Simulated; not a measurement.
**LiSi: from a guess to a relaxed structure**

Where does this trial cell of LiSi go when cell and atoms are let free?

Program: an electronic-structure code. Level of theory: DFT PBE, scalar-relativistic, plane waves, PAW. These are calculated values, not measurements.

### Step 1. The structure to begin with

Symmetry: Pnma, No. 62, orthorhombic system. The conventional cell has a = 7.509 Å, b = 3.475 Å, c = 4.362 Å, α = 90.00°, β = 90.00°, γ = 90.00°. Li (site symmetry m) is surrounded by 4 Si at 2.30 to 2.34 Å and 2 Li at 2.33 Å. Around Si (site symmetry m) lie 4 Li at 2.30 to 2.34 Å.

As a file:

```
CELL_PARAMETERS angstrom
7.50881 0.00000 0.00000
0.00000 3.47455 0.00000
0.00000 0.00000 4.36223
ATOMIC_POSITIONS crystal
Li 0.05650 0.75000 0.84995
Li 0.44350 0.25000 0.34995
Li 0.55650 0.75000 0.65005
Li 0.94350 0.25000 0.15005
Si 0.15428 0.25000 0.53118
Si 0.34572 0.75000 0.03118
Si 0.65428 0.25000 0.96882
Si 0.84572 0.75000 0.46882
```

Recipe of the guess: 4-, 6-connected net, elements by coordination (Pnma, No. 62). Its size is a rough estimate.

### Step 2. Probe: one point on a coarse mesh

File input.yaml:

```yaml
crystal:
  lattice:
    - [7.50881296, 0.0, 0.0]
    - [0.0, 3.47455322, 0.0]
    - [0.0, 0.0, 4.36222705]
  atoms:
    - { symbol: Li, position: [0.05649999, 0.75, 0.84995002] }
    - { symbol: Li, position: [0.44350001, 0.25, 0.34995002] }
    - { symbol: Li, position: [0.55649999, 0.75, 0.65004998] }
    - { symbol: Li, position: [0.94350001, 0.25, 0.15004998] }
    - { symbol: Si, position: [0.15428299, 0.25, 0.53117698] }
    - { symbol: Si, position: [0.34571701, 0.75, 0.03117698] }
    - { symbol: Si, position: [0.65428299, 0.25, 0.96882302] }
    - { symbol: Si, position: [0.84571701, 0.75, 0.46882302] }
basis:
  ecutwfc: 420
kpoints:
  mp_grid: { grid: [2, 6, 4] }
hamiltonian:
  xc: pbe
scf:
  occupations: { method: gaussian, width: 0.1 }
  lower_state_search: "off"
output:
  forces: true
  stress: true
  eigenvalues: true
```

Run with:

```bash
$ dft run input.yaml --threads 1 --pin off --max-ram 2560MiB --backend cpu --events-out ev --progress --plain --runs-dir out
```

What it wrote, shortened:

```text
[...]
SCF converged after 6 iterations
Free energy (F): -3357.057684 eV
[...]
E sigma→0 (E₀):  -3357.042165 eV
Entropy (-TS):   -0.031038 eV (-3.880 meV/atom)
Fermi energy:    6.207564 eV
[...]
--- Forces (eV/Å), atoms counted from 1 ---
  atom   1  Li    -0.30631657     0.00000000     1.02198899
  atom   2  Li     0.30631657     0.00000000     1.02198899
  atom   3  Li    -0.30631657     0.00000000    -1.02198899
  atom   4  Li     0.30631657     0.00000000    -1.02198899
  atom   5  Si    -0.04257841     0.00000000     0.16256434
  atom   6  Si     0.04257841     0.00000000     0.16256434
  atom   7  Si    -0.04257841     0.00000000    -0.16256434
  atom   8  Si     0.04257841     0.00000000    -0.16256434
[...]
--- Stress (GPa, compression-positive) ---
        4.918671       0.000000       0.000000
        0.000000       9.532809       0.000000
        0.000000       0.000000      12.490143
  P = ⅓ Tr σ = 8.9805 GPa (89.805 kbar)
--- Band table (eV; the first three rows and the last of 24) ---
  k-point 0: bands = ["-39.8025", "-39.8011", "-39.7056", "-39.7055", "-4.2670", "-2.5835", "-1.9318", "2.6123", "3.7184", "3.7544", "4.7298", "4.8181", "5.6815", "6.1294", "6.5704", "7.7701", "8.0065", "8.9164", "9.3787", "9.9298", "10.1712", "10.4904"]
[...]
```

Run time: 3.4 s. Hardware: 1 thread of Arm Neoverse V2, shared host; peak memory 0.34 GiB.

Read-out: pressure 9.0 GPa, largest force 1.07 eV/Å, gap on this mesh none (metal). A guess like this is first relaxed loosely on the coarse mesh.

(Continued in part 2 of 3.)
